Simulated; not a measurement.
# CO2: properties at the relaxed cell

The task, for CO2: relax it again with other functionals.

Program: an electronic-structure code. Level of theory: DFT PBE, scalar-relativistic, plane waves, PAW. These are calculated values, not measurements.

2 further runs of the same task are left out: 2 set aside as unsound or not needed.

## 1. The starting structure

It takes space group I-42d (No. 122, tetragonal). The conventional cell has a = 3.965 Å, b = 3.965 Å, c = 5.982 Å, α = 90.00°, β = 90.00°, γ = 90.00°. Around C (site symmetry -4) lie 4 O at 1.40 Å. O (site symmetry 2) has 2 C at 1.40 Å as nearest neighbours.

Coordinates:

```cif
data_structure
_symmetry_space_group_name_H-M 'I-42d'
_symmetry_Int_Tables_number 122
_cell_length_a 3.9650
_cell_length_b 3.9650
_cell_length_c 5.9825
_cell_angle_alpha 90.000
_cell_angle_beta 90.000
_cell_angle_gamma 90.000
_cell_volume 94.05
loop_
_atom_site_label
_atom_site_type_symbol
_atom_site_symmetry_multiplicity
_atom_site_Wyckoff_symbol
_atom_site_fract_x
_atom_site_fract_y
_atom_site_fract_z
_atom_site_occupancy
C1 C 4 a 0.00000 0.00000 0.00000 1
O1 O 8 d 0.16430 0.25000 0.12500 1
```

It is the result of an earlier relaxation at this level (volume 7.84 Å³/atom; gap on the mesh: 7.71 eV).

## 2. Relaxing with PBEsol

File input.yaml:

```yaml
crystal:
  lattice:
    - [-1.9824856062, 1.9824856062, 2.9912364054]
    - [1.9824856062, -1.9824856062, 2.9912364054]
    - [1.9824856062, 1.9824856062, -2.9912364054]
  atoms:
    - { symbol: C, position: [0.0, 0.0, 0.0] }
    - { symbol: C, position: [0.75, 0.25, 0.5] }
    - { symbol: O, position: [0.375, 0.2893001693, 0.4143001693] }
    - { symbol: O, position: [0.7106998307, 0.125, 0.0856998307] }
    - { symbol: O, position: [0.875, 0.9606998307, 0.5856998307] }
    - { symbol: O, position: [0.0393001693, 0.625, 0.9143001693] }
basis:
  ecutwfc: 420
kpoints:
  mp_grid: { grid: [8, 8, 8] }
hamiltonian:
  xc: pbesol
scf:
  occupations: { method: gaussian, width: 0.02 }
output:
  forces: true
  stress: true
  eigenvalues: true
relax:
  adjacent_minimum: "off"
  f_tol: 0.005
  max_steps: 50
  cell: { stress_tol: 0.05 }
```

On the command line:

```
> dft run input.yaml --threads 2 --pin off --max-ram 5120MiB --backend cpu --events-out ev --progress --plain --runs-dir out
```

Output:

```text
Warning: RAYON_NUM_THREADS=2 ignored (pool sized by the plan → 2); use --threads N
Engine: dft, aarch64-unknown-linux-gnu
Pseudopotentials: kind: paw
Pseudopotential: C, paw, valence charge 4, recommended cutoff 420 eV (normal), C.paw
Pseudopotential: O, paw, valence charge 6, recommended cutoff 420 eV (normal), O.paw
Functional definition: PBEsol
  exchange = pbesol_x
  correlation = pbesol_c
Crystal: 6 atoms, lattice volume = 47.025 Å³
Basis set: ecut = 420 eV, 909 PW (Γ), exchange–correlation on 60×60×60 points (8 copies of the dense FFT grid, shifted against one another)
Bands: 22, of which v1, the nominal top of the filled ones, is band 16 counted from 1 (15 counted from 0)
Symmetry: 8 space group operations
Space group: I-42d (ITA 122), of the structure as read, at distance tolerance 3.6e-5 Å
k-points: 59 of 512 (time reversal used)
Non-local potential: C, projectors of the file, l = 0: 2, l = 1: 2, l = 2: 1
Non-local potential: O, projectors of the file, l = 0: 2, l = 1: 2, l = 2: 1
PAW form: soft (Blöchl's): semilocal exchange-correlation on the pseudo side does not see the compensation charge
PAW frozen core: C, regenerated for the run's functional, and the local potential with it (the file was generated under x = pbe(κ = 0.804, μ = 0.2195149727645171), c = pbe(β = 0.06672455060314922))
PAW frozen core: O, regenerated for the run's functional, and the local potential with it (the file was generated under x = pbe(κ = 0.804, μ = 0.2195149727645171), c = pbe(β = 0.06672455060314922))
PAW one-centre angular grid: C, 110 points (default); XC on 64 Gauss nodes
PAW one-centre angular grid: O, 110 points (default); XC on 64 Gauss nodes
Initial density: superposition of atomic densities (neutral atoms: chi_scale 0, normalization atom), corrected by the library's trained network
Initial wavefunctions: pseudopotential atomic-orbital guess
Functional: x = pbesol(κ = 0.804, μ = 0.12345679012345678), c = pbesol(β = 0.046)
SCF iter   1: F=—  HF=-2732.672294 eV  |F-HF|=—  |Δ(HF+E_count)|=         —  Δρ=1.01e-2  dr2=3.18e-2  ethr=1.77e-3  ⟨swp⟩=5.9  Hψ=5863  notcnv=0
preconditioner: auto → none  [insulator: Δε(μ)=7.549 eV  Ē_g=18.846 eV  σ=0.020 eV  W_gap=1.00  n_scr=14 (ndim 8)  ℏωp=30.6 eV  f_vac=0.041  D(μ)=0.00/eV (n_scr^D=0)  ε∞_Penn≈3.6]
SCF iter   2: F=—  HF=-2732.663015 eV  |F-HF|=—  |Δ(HF+E_count)|=   9.28e-3  Δρ=2.63e-3  dr2=1.88e-3  ethr=9.94e-5  ⟨swp⟩=2.9  Hψ=2928  notcnv=0  defer=115
SCF iter   3: F=—  HF=-2732.662958 eV  |F-HF|=—  |Δ(HF+E_count)|=   5.70e-5  Δρ=1.19e-3  dr2=3.07e-4  ethr=5.89e-6  ⟨swp⟩=2.0  Hψ=2205  notcnv=0  defer=115
SCF iter   4: F=—  HF=-2732.662993 eV  |F-HF|=—  |Δ(HF+E_count)|=   3.46e-5  Δρ=4.28e-4  dr2=1.64e-5  ethr=9.59e-7  ⟨swp⟩=2.0  Hψ=1889  notcnv=0  defer=115
SCF iter   5: F=—  HF=-2732.663031 eV  |F-HF|=—  |Δ(HF+E_count)|=   3.79e-5  Δρ=3.60e-5  dr2=1.75e-7  ethr=5.14e-8  ⟨swp⟩=2.6  Hψ=2259  notcnv=0  defer=115
SCF iter   6: F=-2732.663031 eV  HF=-2732.663031 eV  |F-HF|=7.02e-9  |Δ(HF+E_count)|=   2.79e-7  Δρ=5.78e-6  dr2=4.54e-9  ethr=3.13e-10  ⟨swp⟩=8.3  Hψ=5681  notcnv=0
SCF 1 converged in 6 iterations: F = -2732.663031 eV  dr2 = 4.54e-9
relax step   1: F+E_penalty+E_count = -2732.66303120 eV  Δ(F+E_penalty+E_count) = +0.000e0 eV  max|allowed force component| = 1.969e-1 eV/Å  Δτ_max = 0.0000 Å  P = -6.108 GPa  Ω = 47.025 Å³  (6 SCF iters, dr2 threshold 1.00e-7 eV, accepted)
Crystal: 6 atoms, lattice volume = 45.995 Å³
Initial density: handed on by an earlier stage of this run
Initial wavefunctions: those handed on with the density
iter 1 solved again at ethr=1.18e-5 eV; its pass at ethr=3.10e-3 eV (dr2=3.76e-3 eV) is discarded
SCF iter   1: F=—  HF=-2732.692235 eV  |F-HF|=—  |Δ(HF+E_count)|=         —  Δρ=4.46e-3  dr2=3.87e-3  ethr=1.18e-5  ⟨swp⟩=1.5  Hψ=8050  notcnv=0
preconditioner: auto → none  [insulator: Δε(μ)=7.631 eV  Ē_g=19.056 eV  σ=0.020 eV  W_gap=1.00  n_scr=14 (ndim 8)  ℏωp=31.0 eV  f_vac=0.026  D(μ)=0.00/eV (n_scr^D=0)  ε∞_Penn≈3.6]
SCF iter   2: F=—  HF=-2732.691423 eV  |F-HF|=—  |Δ(HF+E_count)|=   8.12e-4  Δρ=2.12e-3  dr2=5.91e-4  ethr=1.18e-5  ⟨swp⟩=2.8  Hψ=2461  notcnv=0
SCF iter   3: F=—  HF=-2732.691400 eV  |F-HF|=—  |Δ(HF+E_count)|=   2.28e-5  Δρ=6.78e-4  dr2=1.28e-4  ethr=1.85e-6  ⟨swp⟩=3.0  Hψ=2422  notcnv=0
SCF iter   4: F=—  HF=-2732.691370 eV  |F-HF|=—  |Δ(HF+E_count)|=   3.05e-5  Δρ=1.74e-4  dr2=3.15e-6  ethr=3.99e-7  ⟨swp⟩=2.0  Hψ=1943  notcnv=0
SCF iter   5: F=-2732.691371 eV  HF=-2732.691371 eV  |F-HF|=2.73e-8  |Δ(HF+E_count)|=   5.79e-7  Δρ=2.12e-5  dr2=5.59e-8  ethr=1.87e-9  ⟨swp⟩=5.8  Hψ=5799  notcnv=0
SCF 2 converged in 5 iterations: F = -2732.691371 eV  dr2 = 5.59e-8
relax step   2: F+E_penalty+E_count = -2732.69137060 eV  Δ(F+E_penalty+E_count) = -2.834e-2 eV  max|allowed force component| = 1.003e-1 eV/Å  Δτ_max = 0.0100 Å  P = -1.982 GPa  Ω = 45.995 Å³  energy of the carried Pulay correction = +8.016e-3 eV  (5 SCF iters, dr2 threshold 6.00e-7 eV, accepted)
Crystal: 6 atoms, lattice volume = 45.643 Å³
Basis set: ecut = 420 eV, 901 PW (Γ), exchange–correlation on 60×60×60 points (8 copies of the dense FFT grid, shifted against one another)
iter 1 solved again at ethr=2.55e-6 eV; its pass at ethr=3.10e-3 eV (dr2=8.17e-4 eV) is discarded
SCF iter   1: F=—  HF=-2732.696290 eV  |F-HF|=—  |Δ(HF+E_count)|=         —  Δρ=1.50e-3  dr2=6.81e-4  ethr=2.55e-6  ⟨swp⟩=2.5  Hψ=7821  notcnv=0
preconditioner: auto → none  [insulator: Δε(μ)=7.647 eV  Ē_g=19.154 eV  σ=0.020 eV  W_gap=1.00  n_scr=14 (ndim 8)  ℏωp=31.1 eV  f_vac=0.026  D(μ)=0.00/eV (n_scr^D=0)  ε∞_Penn≈3.6]
SCF iter   2: F=—  HF=-2732.696101 eV  |F-HF|=—  |Δ(HF+E_count)|=   1.89e-4  Δρ=6.17e-4  dr2=7.78e-5  ethr=2.13e-6  ⟨swp⟩=2.0  Hψ=1968  notcnv=0
SCF iter   3: F=—  HF=-2732.696095 eV  |F-HF|=—  |Δ(HF+E_count)|=   6.18e-6  Δρ=2.49e-4  dr2=1.46e-5  ethr=2.43e-7  ⟨swp⟩=3.0  Hψ=2442  notcnv=0
SCF iter   4: F=—  HF=-2732.696094 eV  |F-HF|=—  |Δ(HF+E_count)|=   1.06e-6  Δρ=7.47e-5  dr2=6.52e-7  ethr=4.55e-8  ⟨swp⟩=2.9  Hψ=2494  notcnv=0
SCF iter   5: F=-2732.696094 eV  HF=-2732.696094 eV  |F-HF|=4.54e-9  |Δ(HF+E_count)|=   2.38e-7  Δρ=4.45e-6  dr2=3.07e-9  ethr=1.87e-9  ⟨swp⟩=5.0  Hψ=4978  notcnv=0
SCF 3 converged in 5 iterations: F = -2732.696094 eV  dr2 = 3.07e-9
relax step   3: F+E_penalty+E_count = -2732.69609376 eV  Δ(F+E_penalty+E_count) = -4.723e-3 eV  max|allowed force component| = 2.274e-2 eV/Å  Δτ_max = 0.0014 Å  P = -0.090 GPa  Ω = 45.643 Å³  energy of the carried Pulay correction = +1.080e-2 eV  (5 SCF iters, dr2 threshold 6.00e-7 eV, accepted)
Crystal: 6 atoms, lattice volume = 45.661 Å³
iter 1 solved again at ethr=5.62e-8 eV; its pass at ethr=3.10e-3 eV (dr2=1.80e-5 eV) is discarded
SCF iter   1: F=—  HF=-2732.695997 eV  |F-HF|=—  |Δ(HF+E_count)|=         —  Δρ=3.76e-4  dr2=1.92e-5  ethr=5.62e-8  ⟨swp⟩=2.2  Hψ=7617  notcnv=0
preconditioner: auto → none  [insulator: Δε(μ)=7.645 eV  Ē_g=19.158 eV  σ=0.020 eV  W_gap=1.00  n_scr=14 (ndim 8)  ℏωp=31.1 eV  f_vac=0.027  D(μ)=0.00/eV (n_scr^D=0)  ε∞_Penn≈3.6]
SCF iter   2: F=—  HF=-2732.695992 eV  |F-HF|=—  |Δ(HF+E_count)|=   5.42e-6  Δρ=1.48e-4  dr2=2.62e-6  ethr=5.62e-8  ⟨swp⟩=2.0  Hψ=2007  notcnv=0
SCF iter   3: F=—  HF=-2732.695992 eV  |F-HF|=—  |Δ(HF+E_count)|=   3.20e-7  Δρ=7.03e-5  dr2=4.16e-7  ethr=8.19e-9  ⟨swp⟩=2.8  Hψ=2183  notcnv=0
SCF iter   4: F=-2732.695992 eV  HF=-2732.695992 eV  |F-HF|=8.45e-10  |Δ(HF+E_count)|=   2.23e-8  Δρ=1.53e-5  dr2=2.00e-8  ethr=1.01e-10  ⟨swp⟩=3.0  Hψ=5663  notcnv=0
SCF 4 converged in 4 iterations: F = -2732.695992 eV  dr2 = 2.00e-8
relax step   4: F+E_penalty+E_count = -2732.69599169 eV  Δ(F+E_penalty+E_count) = +1.021e-4 eV  max|allowed force component| = 7.928e-3 eV/Å  Δτ_max = 0.0010 Å  P = -0.020 GPa  Ω = 45.661 Å³  energy of the carried Pulay correction = +1.065e-2 eV  (4 SCF iters, dr2 threshold 3.24e-8 eV, accepted)
Crystal: 6 atoms, lattice volume = 45.675 Å³
iter 1 solved again at ethr=1.69e-8 eV; its pass at ethr=3.10e-3 eV (dr2=5.40e-6 eV) is discarded
SCF iter   1: F=—  HF=-2732.695888 eV  |F-HF|=—  |Δ(HF+E_count)|=         —  Δρ=2.19e-4  dr2=5.73e-6  ethr=1.69e-8  ⟨swp⟩=2.8  Hψ=7607  notcnv=0
preconditioner: auto → none  [insulator: Δε(μ)=7.645 eV  Ē_g=19.160 eV  σ=0.020 eV  W_gap=1.00  n_scr=14 (ndim 8)  ℏωp=31.1 eV  f_vac=0.028  D(μ)=0.00/eV (n_scr^D=0)  ε∞_Penn≈3.6]
SCF iter   2: F=—  HF=-2732.695888 eV  |F-HF|=—  |Δ(HF+E_count)|=   7.81e-8  Δρ=9.07e-5  dr2=8.87e-7  ethr=1.69e-8  ⟨swp⟩=2.0  Hψ=1992  notcnv=0
SCF iter   3: F=—  HF=-2732.695888 eV  |F-HF|=—  |Δ(HF+E_count)|=   1.61e-7  Δρ=4.19e-5  dr2=1.50e-7  ethr=2.77e-9  ⟨swp⟩=2.9  Hψ=2122  notcnv=0
SCF iter   4: F=—  HF=-2732.695888 eV  |F-HF|=—  |Δ(HF+E_count)|=   7.59e-9  Δρ=7.34e-6  dr2=5.37e-9  ethr=4.70e-10  ⟨swp⟩=3.0  Hψ=2334  notcnv=0
SCF iter   5: F=-2732.695888 eV  HF=-2732.695888 eV  |F-HF|=1.14e-11  |Δ(HF+E_count)|=  2.45e-10  Δρ=5.01e-7  dr2=2.72e-11  ethr=1.23e-11  ⟨swp⟩=4.0  Hψ=4190  notcnv=0
SCF 5 converged in 5 iterations: F = -2732.695888 eV  dr2 = 2.72e-11
relax step   5: F+E_penalty+E_count = -2732.69588820 eV  Δ(F+E_penalty+E_count) = +1.035e-4 eV  max|allowed force component| = 2.821e-4 eV/Å  Δτ_max = 0.0005 Å  P = -0.001 GPa  Ω = 45.675 Å³  energy of the carried Pulay correction = +1.054e-2 eV  (5 SCF iters, dr2 threshold 3.93e-9 eV, accepted)
Initial wavefunctions: pseudopotential atomic-orbital guess (no wavefunctions were taken with the density)
iter 1 solved again at ethr=4.74e-8 eV; its pass at ethr=3.10e-3 eV (dr2=1.52e-5 eV) is discarded
SCF iter   1: F=—  HF=-2732.686694 eV  |F-HF|=—  |Δ(HF+E_count)|=         —  Δρ=2.98e-4  dr2=5.56e-6  ethr=4.74e-8  ⟨swp⟩=3.2  Hψ=9780  notcnv=0
preconditioner: auto → none  [insulator: Δε(μ)=7.645 eV  Ē_g=19.160 eV  σ=0.020 eV  W_gap=1.00  n_scr=14 (ndim 8)  ℏωp=31.1 eV  f_vac=0.027  D(μ)=0.00/eV (n_scr^D=0)  ε∞_Penn≈3.6]
SCF iter   2: F=—  HF=-2732.686697 eV  |F-HF|=—  |Δ(HF+E_count)|=   3.03e-6  Δρ=1.38e-4  dr2=1.29e-6  ethr=1.74e-8  ⟨swp⟩=2.8  Hψ=2179  notcnv=0
SCF iter   3: F=—  HF=-2732.686701 eV  |F-HF|=—  |Δ(HF+E_count)|=   3.68e-6  Δρ=4.50e-5  dr2=3.89e-7  ethr=4.02e-9  ⟨swp⟩=2.7  Hψ=2438  notcnv=0
SCF iter   4: F=—  HF=-2732.686701 eV  |F-HF|=—  |Δ(HF+E_count)|=   1.31e-8  Δρ=7.27e-6  dr2=6.35e-9  ethr=1.21e-9  ⟨swp⟩=2.0  Hψ=2008  notcnv=0
SCF iter   5: F=—  HF=-2732.686701 eV  |F-HF|=—  |Δ(HF+E_count)|=   6.86e-9  Δρ=1.35e-6  dr2=1.74e-10  ethr=1.98e-11  ⟨swp⟩=2.0  Hψ=2145  notcnv=0
SCF iter   6: F=-2732.686701 eV  HF=-2732.686701 eV  |F-HF|=1.36e-12  |Δ(HF+E_count)|=  3.52e-10  Δρ=9.01e-8  dr2=2.03e-12  ethr=1.00e-12  ⟨swp⟩=4.0  Hψ=4268  notcnv=0
SCF 6 converged in 6 iterations: F = -2732.686701 eV  dr2 = 2.03e-12
relax step   6: F+E_penalty+E_count = -2732.68670100 eV  Δ(F+E_penalty+E_count) = +9.187e-3 eV  max|allowed force component| = 8.199e-4 eV/Å  Δτ_max = 0.0000 Å  P = -0.334 GPa  Ω = 45.675 Å³  stress off target by 3.77e-1 GPa  SCF on the basis re-selected at this cell (its energy is not comparable with the rows above)  (6 SCF iters)
basis re-selected at this cell: Δ(F+E_penalty+E_count) = +9.187e-3 eV, ΔP = -0.333 GPa vs the last step (what re-selecting the basis moved, of the pressure what is left beyond the Pulay correction that the steps carried, after the strain that the cell walked since its last selection, with what the two solves' SCF thresholds leave and, on support functions, any second-order correction that the steps lacked; it is no measure of the basis error at this ecutwfc). This SCF's stress stands 3.77e-1 GPa from its target on what of the cell is left free (relax.cell.stress_tol is 5.00e-2 GPa) and its largest allowed force component is 8.20e-4 eV/Å (relax.f_tol is 5.00e-3 eV/Å): not within both, so this SCF does not close the relaxation
Crystal: 6 atoms, lattice volume = 45.574 Å³
iter 1 solved again at ethr=1.59e-7 eV; its pass at ethr=3.10e-3 eV (dr2=5.10e-5 eV) is discarded
SCF iter   1: F=—  HF=-2732.687614 eV  |F-HF|=—  |Δ(HF+E_count)|=         —  Δρ=6.06e-4  dr2=4.77e-5  ethr=1.59e-7  ⟨swp⟩=2.0  Hψ=7706  notcnv=0
preconditioner: auto → none  [insulator: Δε(μ)=7.648 eV  Ē_g=19.175 eV  σ=0.020 eV  W_gap=1.00  n_scr=14 (ndim 8)  ℏωp=31.1 eV  f_vac=0.026  D(μ)=0.00/eV (n_scr^D=0)  ε∞_Penn≈3.6]
SCF iter   2: F=—  HF=-2732.687606 eV  |F-HF|=—  |Δ(HF+E_count)|=   8.15e-6  Δρ=2.86e-4  dr2=8.68e-6  ethr=1.49e-7  ⟨swp⟩=1.0  Hψ=1298  notcnv=0
SCF iter   3: F=-2732.687605 eV  HF=-2732.687605 eV  |F-HF|=1.99e-8  |Δ(HF+E_count)|=   8.70e-7  Δρ=2.87e-5  dr2=9.95e-8  ethr=1.11e-9  ⟨swp⟩=4.0  Hψ=5258  notcnv=0
SCF 7 converged in 3 iterations: F = -2732.687605 eV  dr2 = 9.95e-8
relax step   7: F+E_penalty+E_count = -2732.68760510 eV  Δ(F+E_penalty+E_count) = -9.041e-4 eV  max|allowed force component| = 2.731e-4 eV/Å  Δτ_max = 0.0016 Å  P = -0.007 GPa  Ω = 45.574 Å³  energy of the carried Pulay correction = +7.792e-4 eV  (3 SCF iters, dr2 threshold 3.56e-7 eV, accepted)
iter 1 solved again at ethr=2.55e-8 eV; its pass at ethr=3.10e-3 eV (dr2=8.17e-6 eV) is discarded
SCF iter   1: F=—  HF=-2732.686919 eV  |F-HF|=—  |Δ(HF+E_count)|=         —  Δρ=4.29e-5  dr2=1.69e-7  ethr=2.55e-8  ⟨swp⟩=3.2  Hψ=9928  notcnv=0
preconditioner: auto → none  [insulator: Δε(μ)=7.647 eV  Ē_g=19.175 eV  σ=0.020 eV  W_gap=1.00  n_scr=14 (ndim 8)  ℏωp=31.1 eV  f_vac=0.026  D(μ)=0.00/eV (n_scr^D=0)  ε∞_Penn≈3.6]
SCF iter   2: F=—  HF=-2732.686920 eV  |F-HF|=—  |Δ(HF+E_count)|=   1.67e-6  Δρ=1.89e-5  dr2=3.92e-8  ethr=5.30e-10  ⟨swp⟩=2.0  Hψ=1990  notcnv=0
SCF iter   3: F=—  HF=-2732.686920 eV  |F-HF|=—  |Δ(HF+E_count)|=   7.78e-9  Δρ=8.67e-6  dr2=6.67e-9  ethr=1.22e-10  ⟨swp⟩=2.8  Hψ=2069  notcnv=0
SCF iter   4: F=-2732.686920 eV  HF=-2732.686920 eV  |F-HF|=2.68e-11  |Δ(HF+E_count)|=   2.29e-9  Δρ=4.65e-7  dr2=2.17e-11  ethr=1.00e-12  ⟨swp⟩=3.1  Hψ=5772  notcnv=0
SCF 8 converged in 4 iterations: F = -2732.686920 eV  dr2 = 2.17e-11
relax step   8: F+E_penalty+E_count = -2732.68692048 eV  Δ(F+E_penalty+E_count) = +6.846e-4 eV  max|allowed force component| = 3.825e-4 eV/Å  Δτ_max = 0.0000 Å  P = -0.023 GPa  Ω = 45.574 Å³  stress off target by 4.91e-2 GPa  SCF on the basis re-selected at this cell (its energy is not comparable with the rows above)  (4 SCF iters)
basis re-selected at this cell: Δ(F+E_penalty+E_count) = +6.846e-4 eV, ΔP = -0.015 GPa vs the last step (what re-selecting the basis moved, of the pressure what is left beyond the Pulay correction that the steps carried, after the strain that the cell walked since its last selection, with what the two solves' SCF thresholds leave and, on support functions, any second-order correction that the steps lacked; it is no measure of the basis error at this ecutwfc). This SCF's stress stands 4.91e-2 GPa from its target on what of the cell is left free (relax.cell.stress_tol is 5.00e-2 GPa) and its largest allowed force component is 3.82e-4 eV/Å (relax.f_tol is 5.00e-3 eV/Å): within both
SCF converged after 4 iterations
Free energy (F): -2732.686920 eV
Harris-Foulkes:  -2732.686920 eV  (|F-HF|=2.68e-11)
Internal energy: -2732.686920 eV  (E = F + TS)
E sigma→0 (E₀):  -2732.686920 eV
Fermi energy:    9.157751 eV
--- Per-component energies (eV) ---
  E_band       = -107.538114
  E_kinetic    = 882.047325
  E_local      = -1734.370343  (includes V_loc(G=0)·N_el)
  E_nonlocal   = 245.936120
  E_hartree    = 572.664181
  E_xc         = -383.607272
  E_vxc        = -488.520366  (∫ρ·V_xc dr)
  E_paw        = -801.428956  (= ΣΔE_a)
  E_vpaw       = -157.969269  (= ΣTr[D̂ρ^β])
  E_aug_tail   = 0.010064  (compensation charges beyond the density's cutoff)
  E_ewald      = -1514.121393
  E_core_change = 0.183353  (= ΣΔE_core)
  E_smearing   = -0.000000  (= −TS)
  E_closure    = 0.000000  (closes the sum)
  Σ components = -2732.686920   (vs F -2732.686920, Δ=0.00e0)
--- Forces (eV/Å), atoms counted from 1 ---
  atom   1  C     -0.00000000    -0.00000000     0.00000000
  atom   2  C     -0.00000000    -0.00000000     0.00000000
  atom   3  O     -0.00038247     0.00000000     0.00000000
  atom   4  O      0.00000000     0.00038247    -0.00000000
  atom   5  O      0.00038247     0.00000000     0.00000000
  atom   6  O      0.00000000    -0.00038247     0.00000000
  max |Σ_I F_I| component: 1.67e-16 eV/Å
--- Stress (GPa, compression-positive) ---
       -0.049119      -0.000000      -0.000000
       -0.000000      -0.049119       0.000000
       -0.000000       0.000000       0.030415
  P = ⅓ Tr σ = -0.0226 GPa (-0.226 kbar)
--- Band table (eV; the first three rows and the last of 59) ---
  k-point 0: bands = ["-18.8423", "-13.6087", "-13.6087", "-12.8893", "-9.3052", "-4.5054", "-4.5054", "-3.1792", "0.7002", "1.6033", "2.8038", "4.0500", "4.0500", "4.4452", "4.4452", "4.9140", "12.9814", "14.8041", "14.8118", "14.8118", "17.7273", "18.0818"]
  k-point 1: bands = ["-18.7007", "-13.9891", "-13.6444", "-12.9791", "-8.9301", "-4.7111", "-4.2884", "-2.9919", "0.5342", "1.8700", "2.9193", "3.8633", "4.1860", "4.2037", "4.3395", "4.7502", "13.1592", "14.7975", "14.9659", "15.1592", "17.7026", "17.9473"]
  k-point 2: bands = ["-18.2866", "-14.8393", "-13.7171", "-13.2191", "-8.0828", "-5.1533", "-3.7273", "-2.6245", "0.2063", "2.3855", "2.7986", "3.1642", "4.1129", "4.1276", "4.5227", "4.6843", "13.4860", "14.7345", "15.5114", "15.5518", "17.4580", "18.1956"]
  k-point 58: bands = ["-16.7615", "-16.7615", "-13.9028", "-13.9028", "-5.2582", "-5.2582", "-3.1656", "-3.1656", "1.9036", "1.9036", "2.1835", "2.1835", "2.4256", "2.4256", "5.3130", "5.3130", "14.3006", "14.3006", "16.2349", "16.2349", "16.8533", "16.8533"]
--- Relaxed structure (6 steps of the walk, 6 accepted, 2 SCFs on fresh bases) ---
  F+E_penalty+E_count = -2732.68692048 eV   max|allowed force component| = 3.825e-4 eV/Å   (the final SCF, on the basis selected at the relaxed cell)
  cell:  # Å, volume = 45.5735 Å³
    - [-1.9595829599327264, 1.9595829599327264, 2.9670523172448258]
    - [1.9595829599327264, -1.9595829599327264, 2.9670523172448258]
    - [1.9595829599327264, 1.9595829599327264, -2.9670523172448258]
  atoms:
    - { symbol: C, position: [-7.291870831880852e-20, 1.3672257809776442e-20, -5.924645050903207e-20] }
    - { symbol: C, position: [0.75, 0.25, 0.49999999999999994] }
    - { symbol: O, position: [0.37499999999999994, 0.2921951439051954, 0.4171951439051954] }
    - { symbol: O, position: [0.7078048560948045, 0.12499999999999989, 0.08280485609480454] }
    - { symbol: O, position: [0.8749999999999999, 0.9578048560948046, 0.5828048560948045] }
    - { symbol: O, position: [0.042195143905195354, 0.625, 0.9171951439051954] }
```

It took 27 s on 2 threads of Arm Neoverse V1, shared host; peak memory 0.37 GiB.

The steps of the relaxation:

| step | E - E(step 1) (eV/cell) | largest force component (eV/Å) | pressure (GPa) | volume (Å³) |
| --- | --- | --- | --- | --- |
| 1 | 0.0000 | 0.1969 | -6.11 | 47.03 |
| 2 | -0.0283 | 0.1003 | -1.98 | 45.99 |
| 3 | -0.0331 | 0.0227 | -0.09 | 45.64 |
| 4 | -0.0330 | 0.0079 | -0.02 | 45.66 |
| 5 | -0.0329 | 0.0003 | 0.00 | 45.68 |
| 6 | -0.0237 | 0.0008 | -0.33 | 45.68 |
| 7 | -0.0246 | 0.0003 | -0.01 | 45.57 |
| 8 | -0.0239 | 0.0004 | -0.02 | 45.57 |

Step 1 is the start. Steps 6, 8 each repeat the geometry before them on a plane-wave basis chosen anew, so the energy can jump there without any move.

Lengths and angles in the start's conventional setting:

|  | before | after | change |
| --- | --- | --- | --- |
| a (Å) | 3.965 | 3.919 | -1.2 % |
| b (Å) | 3.965 | 3.919 | -1.2 % |
| c (Å) | 5.982 | 5.934 | -0.8 % |
| volume (Å³/atom) | 7.84 | 7.60 | -3.1 % |
| shortest distance (Å) | 1.402 | 1.393 | -0.7 % |
| space group (0.01 Å) | I-42d | I-42d | same |

The run keeps the 8 symmetry operations of the start, so it could not have lowered the symmetry.

(Continued in part 2 of 4.)
